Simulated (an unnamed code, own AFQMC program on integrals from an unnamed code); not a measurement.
# NbOF2 (quartet): quantum Monte Carlo beside coupled cluster as a fragment species, def2-TZVP, part 2 of 2

unnamed code, Gaussian basis, and an in-house AFQMC program on its integrals; all values are calculated; def2-TZVP, frozen cores.

### Step 7. B3LYP (unrestricted)

in.yaml

```yaml
crystal:
  periodic: [false, false, false]
  atoms:
    - {symbol: O, position_ang: [0.561256, -1.319743, 1.472896]}
    - {symbol: Nb, position_ang: [0.177019, 0.230004, 0.380262]}
    - {symbol: F, position_ang: [-1.435293, 1.190879, 0.338370]}
    - {symbol: F, position_ang: [1.349518, 1.049660, -0.835628]}
basis:
  gaussian: {orbitals: def2-TZVP}
magnetization: {spin_polarized: true, initial_magnetization: 3}
hamiltonian: {xc: {name: B3LYP}}
```

On the command line:

```bash
dft run in.yaml --threads 1 --pin off --events-out ev --progress --plain --max-ram 8192MiB --backend cpu
```

Standard output, cut to the lines that bear on the results:

```text
Functional definition: B3LYP
  name "B3LYP"
  cite "Stephens, Devlin, Chabalowski & Frisch, J. Phys. Chem. 98, 11623 (1994) doi:10.1021/j100096a001"
  cite "Becke, Phys. Rev. A 38, 3098 (1988) doi:10.1103/PhysRevA.38.3098"
  cite "Lee, Yang & Parr, Phys. Rev. B 37, 785 (1988) doi:10.1103/PhysRevB.37.785"
  cite "Vosko, Wilk & Nusair, Can. J. Phys. 58, 1200 (1980) doi:10.1139/p80-159"
[...]
834 factors; their error is unknown
[...]
mean field -9036.17472024 eV, -332.0732960296 hartree, gradient 1.1e-5 eV, S^2 3.753095; 6 other end points of the search recorded, 0 dependent functions left out
reference -9036.17498799 eV, -332.0733058691 hartree; 21, 18 occupied and 112, 115 virtual orbitals, 834 factors
Total energy: -9036.17498799 eV, -332.0733058691 hartree
```

It took 18 s on 1 thread of AMD EPYC 7R13 (Zen 3), shared host; peak memory 5.3 GiB.

From the report: ⟨S²⟩ of the determinant 3.753 (pure quartet: 3.75).

### Step 8. wB97M-V (unrestricted)

Edit in.yaml of step 7 so:

```diff
@@ -10,2 +10,3 @@
 magnetization: {spin_polarized: true, initial_magnetization: 3}
-hamiltonian: {xc: {name: B3LYP}}
+hamiltonian: {xc: {name: wB97M-V}}
+output: {orbitals: {seedname: orbitals}}
```

Launched as before.

Standard output, cut to the lines that bear on the results:

```text
Functional definition: wB97M-V
  name "wB97M-V"
  cite "Mardirossian & Head-Gordon, J. Chem. Phys. 144, 214110 (2016) doi:10.1063/1.4952647"
  cite "Becke, J. Chem. Phys. 107, 8554 (1997) doi:10.1063/1.475007"
  cite "Vydrov & Van Voorhis, J. Chem. Phys. 133, 244103 (2010) doi:10.1063/1.3521275"
  # Of w^i u^j: cxij and so on, Table III.
[...]
  gx(w, u) = 1 - cx + cx01*u + cx10*w
  gss(w, u) = css00 + css04*u^4 + css10*w + css20*w^2 + css43*w^4*u^3
  gos(w, u) = cos00 + cos10*w + (cos20 + cos21*u)*w^2 + (cos60 + cos61*u)*w^6
[...]
      + integral(e_c_pw_mod_opposite_spin*gos(b97_w_opposite, b97_u_opposite)) + vv10(b, c)
805 factors; their error is unknown
170 factors; integrals over basis functions are off by at most 1.4e-5 eV
[...]
mean field -9031.28957671 eV, -331.8937703162 hartree, gradient 9.9e-6 eV, S^2 3.753713; 6 other end points of the search recorded, 0 dependent functions left out
reference -9031.28965409 eV, -331.8937731599 hartree; 21, 18 occupied and 112, 115 virtual orbitals, 805 factors
Total energy: -9031.28965409 eV, -331.8937731599 hartree
```

Wall time 80 s (1 thread of AMD EPYC 7R13 (Zen 3), shared host); peak memory 5.3 GiB.

From the report: ⟨S²⟩ of the determinant 3.754 (pure quartet: 3.75).

### Step 9. B2PLYP (unrestricted)

Edit in.yaml of step 8 so:

```diff
@@ -10,3 +10,3 @@
 magnetization: {spin_polarized: true, initial_magnetization: 3}
-hamiltonian: {xc: {name: wB97M-V}}
-output: {orbitals: {seedname: orbitals}}
+hamiltonian: {xc: {name: B2PLYP}}
+correlation: {electrons: outside_noble_gas}
```

Same command.

Standard output, cut to the lines that bear on the results:

```text
Functional definition: B2PLYP
  name "B2PLYP"
  cite "Grimme, J. Chem. Phys. 124, 034108 (2006) doi:10.1063/1.2148954"
  cite "Becke, Phys. Rev. A 38, 3098 (1988) doi:10.1103/PhysRevA.38.3098"
  cite "Lee, Yang & Parr, Phys. Rev. B 37, 785 (1988) doi:10.1103/PhysRevB.37.785"
[...]
977 factors; integrals over basis functions are off by at most 1.0e-3 eV
[...]
mean field -9019.61404598 eV, -331.4647024759 hartree, gradient 4.3e-6 eV, S^2 3.754940; 6 other end points of the search recorded, 0 dependent functions left out
7 core orbitals not correlated: weight in the atoms' cores, before any rotation towards them, 0.934 or more for the frozen orbitals, at most 0.062 for the correlated occupied ones
reference -9019.61420559 eV, -331.4647083412 hartree; 14, 11 occupied and 112, 115 virtual orbitals, 977 factors
second order -26.73699801 eV of doubles, -0.00000000 eV of singles
Total energy: -9026.83319505 eV, -331.7300013108 hartree
```

Run time: 27 s. Hardware: 1 thread of AMD EPYC 7R13 (Zen 3), shared host; peak memory 5.3 GiB.

From the report: ⟨S²⟩ of the determinant 3.755 (pure quartet: 3.75).

### Step 10. CCSD(T) on UHF

Edit in.yaml of step 9 so:

```diff
@@ -8,5 +8,4 @@
 basis:
-  gaussian: {orbitals: def2-TZVP}
+  gaussian: {orbitals: "def2-QZVPP.json"}
 magnetization: {spin_polarized: true, initial_magnetization: 3}
-hamiltonian: {xc: {name: B2PLYP}}
-correlation: {electrons: outside_noble_gas}
+correlation: {method: ccsd_t, electrons: outside_noble_gas}
```

On the command line:

```bash
dft run in.yaml --threads 1 --pin off --events-out ev --progress --plain --max-ram 24576MiB --backend cuda --devices 0, --max-vram 18GiB
```

Standard output, cut to the lines that bear on the results:

```text
Functional definition: HF
  name "HF"
  cite "Fock, Z. Phys. 61, 126 (1930) doi:10.1007/BF01340294"
  parent pbe
[...]
1635 factors; integrals over basis functions are off by at most 7.9e-4 eV
[...]
mean field -8989.64234822 eV, -330.3632628987 hartree, gradient 2.1e-6 eV, S^2 3.759578; 30 other end points of the search recorded, 0 dependent functions left out
determinant -8989.64234822 eV, -330.3632628987 hartree, with singles and doubles -9013.84948852 eV, -331.2528588965 hartree
determinant -8989.56933638 eV, -330.3605797630 hartree, with singles and doubles -9013.71739088 eV, -331.2480043978 hartree
determinant -8989.35258760 eV, -330.3526143924 hartree, with singles and doubles -9013.50818074 eV, -331.2403160670 hartree
determinant -8989.14388823 eV, -330.3449448319 hartree, with singles and doubles -9013.32861408 eV, -331.2337171138 hartree
[...]
determinant -8989.64234822 eV, -330.3632628987 hartree, with singles and doubles -9013.68418059 eV, -331.2467839420 hartree
determinant -8989.56933638 eV, -330.3605797630 hartree, with singles and doubles -9013.54986583 eV, -331.2418479657 hartree
determinant -8989.35258760 eV, -330.3526143924 hartree, with singles and doubles -9013.34244764 eV, -331.2342254877 hartree
determinant -8989.14388823 eV, -330.3449448319 hartree, with singles and doubles -9013.16479746 eV, -331.2276969642 hartree
7 core orbitals not correlated: weight in the atoms' cores, before any rotation towards them, 0.869 or more for the frozen orbitals, at most 0.125 for the correlated occupied ones
reference -8989.64234822 eV, -330.3632628987 hartree; 14, 11 occupied and 231, 234 virtual orbitals, 1635 factors
second order -24.03918566 eV of doubles, -0.00000000 eV of singles
cycle   1  -24.04182726 eV  change    5.1e-6 eV  update   4.7e-6
perturbative correction -0.96014770 eV, -0.0352847770 hartree
Total energy: -9014.64432317 eV, -331.2820685313 hartree
```

Wall time 2.1 min (1 × NVIDIA H100 80GB HBM3 with 1 thread of AMD EPYC 7R13 (Zen 3), shared host); peak host memory 5.3 GiB.

From the report: ⟨S²⟩ of the determinant 3.760 (pure quartet: 3.75); correlation -25.0020 eV; T1 0.022; largest double amplitude 0.04.

### Step 11. Phaseless AFQMC, CISD trial on UHF


On the command line:

```bash
afqmc ham --method phaseless --trial cisd --walkers 500 --populations 10 --least-time 60 --time-step 0.005 --steps-per-block 50 --equilibration-blocks 40 --max-blocks 4000 --target-error 0.0003 --factor-cut 1e-05 --start spin_pure --seed 4967 --release-times 0.24,0.48,0.8,1.2 --release-step 0.04 --release-every 5 --taylor-order 6
```

Standard output:

```text
orbitals 126  electrons 14 11  factors 951 of 977
reference energy -330.33922913 Eh
CCSD correlation -0.80699321 Eh in 18 cycles, weight of the determinant in the CISD state 0.8211
energy of the start -331.145821 Eh
 block  time / (1/Eh)  mean weight  energy / Eh
     1     0.250  0.9984  -331.134512
     2     0.500  1.0012  -331.150943
     3     0.750  1.0012  -331.155451
     4     1.000  1.0004  -331.160035
     5     1.250  1.0001  -331.165462
     6     1.500  1.0005  -331.168445
     7     1.750  0.9982  -331.164977
     8     2.000  0.9999  -331.169114
     9     2.250  1.0006  -331.174446
    10     2.500  0.9994  -331.176316
    17     4.250  1.0002  -331.176338
    25     6.250  0.9972  -331.180182
    33     8.250  0.9997  -331.171665
    41    10.250  0.9986  -331.176442
    49    12.250  1.0002  -331.177947
    57    14.250  0.9993  -331.172713
    65    16.250  1.0011  -331.169131
    73    18.250  0.9988  -331.167095
    81    20.250  0.9995  -331.173352
    89    22.250  0.9990  -331.168340
    97    24.250  1.0013  -331.176453
   105    26.250  0.9985  -331.182528
   113    28.250  0.9991  -331.177655
   121    30.250  0.9995  -331.181362
   129    32.250  0.9988  -331.179216
   137    34.250  1.0017  -331.188949
   145    36.250  1.0008  -331.169411
   153    38.250  0.9985  -331.175900
   161    40.250  0.9997  -331.177225
   169    42.250  0.9978  -331.172176
   177    44.250  1.0010  -331.180521
   185    46.250  0.9993  -331.178850
   193    48.250  1.0010  -331.174803
   201    50.250  1.0024  -331.186518
   209    52.250  1.0018  -331.167804
   217    54.250  1.0012  -331.169905
   225    56.250  1.0002  -331.174093
   233    58.250  1.0008  -331.181570
   241    60.250  0.9989  -331.169369
   249    62.250  1.0008  -331.162448
   257    64.250  1.0041  -331.182650
   265    66.250  1.0013  -331.200290
   273    68.250  0.9991  -331.181920
   281    70.250  1.0025  -331.178445
   289    72.250  0.9972  -331.177787
   297    74.250  1.0015  -331.179139
   305    76.250  0.9973  -331.178285
   313    78.250  1.0011  -331.184627
   321    80.250  0.9988  -331.179531
   329    82.250  0.9999  -331.169026
error from the spread of 10 populations
released: time / (1/Eh)  energy / Eh  error  mean overlap
  0.24  -331.176814  0.000688  0.9955
  0.48  -331.177513  0.000720  0.9841
  0.80  -331.178136  0.001715  0.9808
  1.20  -331.186691  0.009845  0.9847
energy -331.176747 +/- 0.000430 Eh
```

Hardware: 1 × NVIDIA H100 80GB HBM3 with 2 threads of AMD EPYC 7R13 (Zen 3), shared host.

Energy -9011.7784 ± 0.0117 eV. Caveats: constraint bias not in the error.

### Step 12. AFQMC on the ladder

On the UHF determinant, counted from CCSD(T) (a yardstick, not exact):

```csv
level,energy (eV),from CCSD(T) (meV),statistical error (meV)
HF,-8988.9884,+22748.9,
MP2,-9010.7742,+963.1,
CCSD,-9010.9478,+789.5,
CCSD(T),-9011.7373,0.0,
"Phaseless AFQMC, CISD trial, step 0.005, 500 walkers",-9011.7784,-41.1,11.7
```

The functionals' totals stand on their own zeros and serve differences with other points: PBE -9029.096 eV; r2SCAN -9033.452 eV; PBE0 -9027.905 eV; B3LYP -9036.175 eV; wB97M-V -9031.290 eV; B2PLYP -9026.833 eV.

### Step 13. Outcome

This closing draws on all 2 parts.

| quantity | value |
| --- | --- |
| Phaseless AFQMC, CISD trial on UHF from CCSD(T) | -41.1 ± 11.7 meV |

In words: On UHF the phaseless walk with the CISD trial lies -41.1 meV from CCSD(T), 4 times its error bar. Error bars are statistical and leave out the constraint, the time step and what remains of the start. Nb carries a core potential, and spin-orbit coupling is left out.
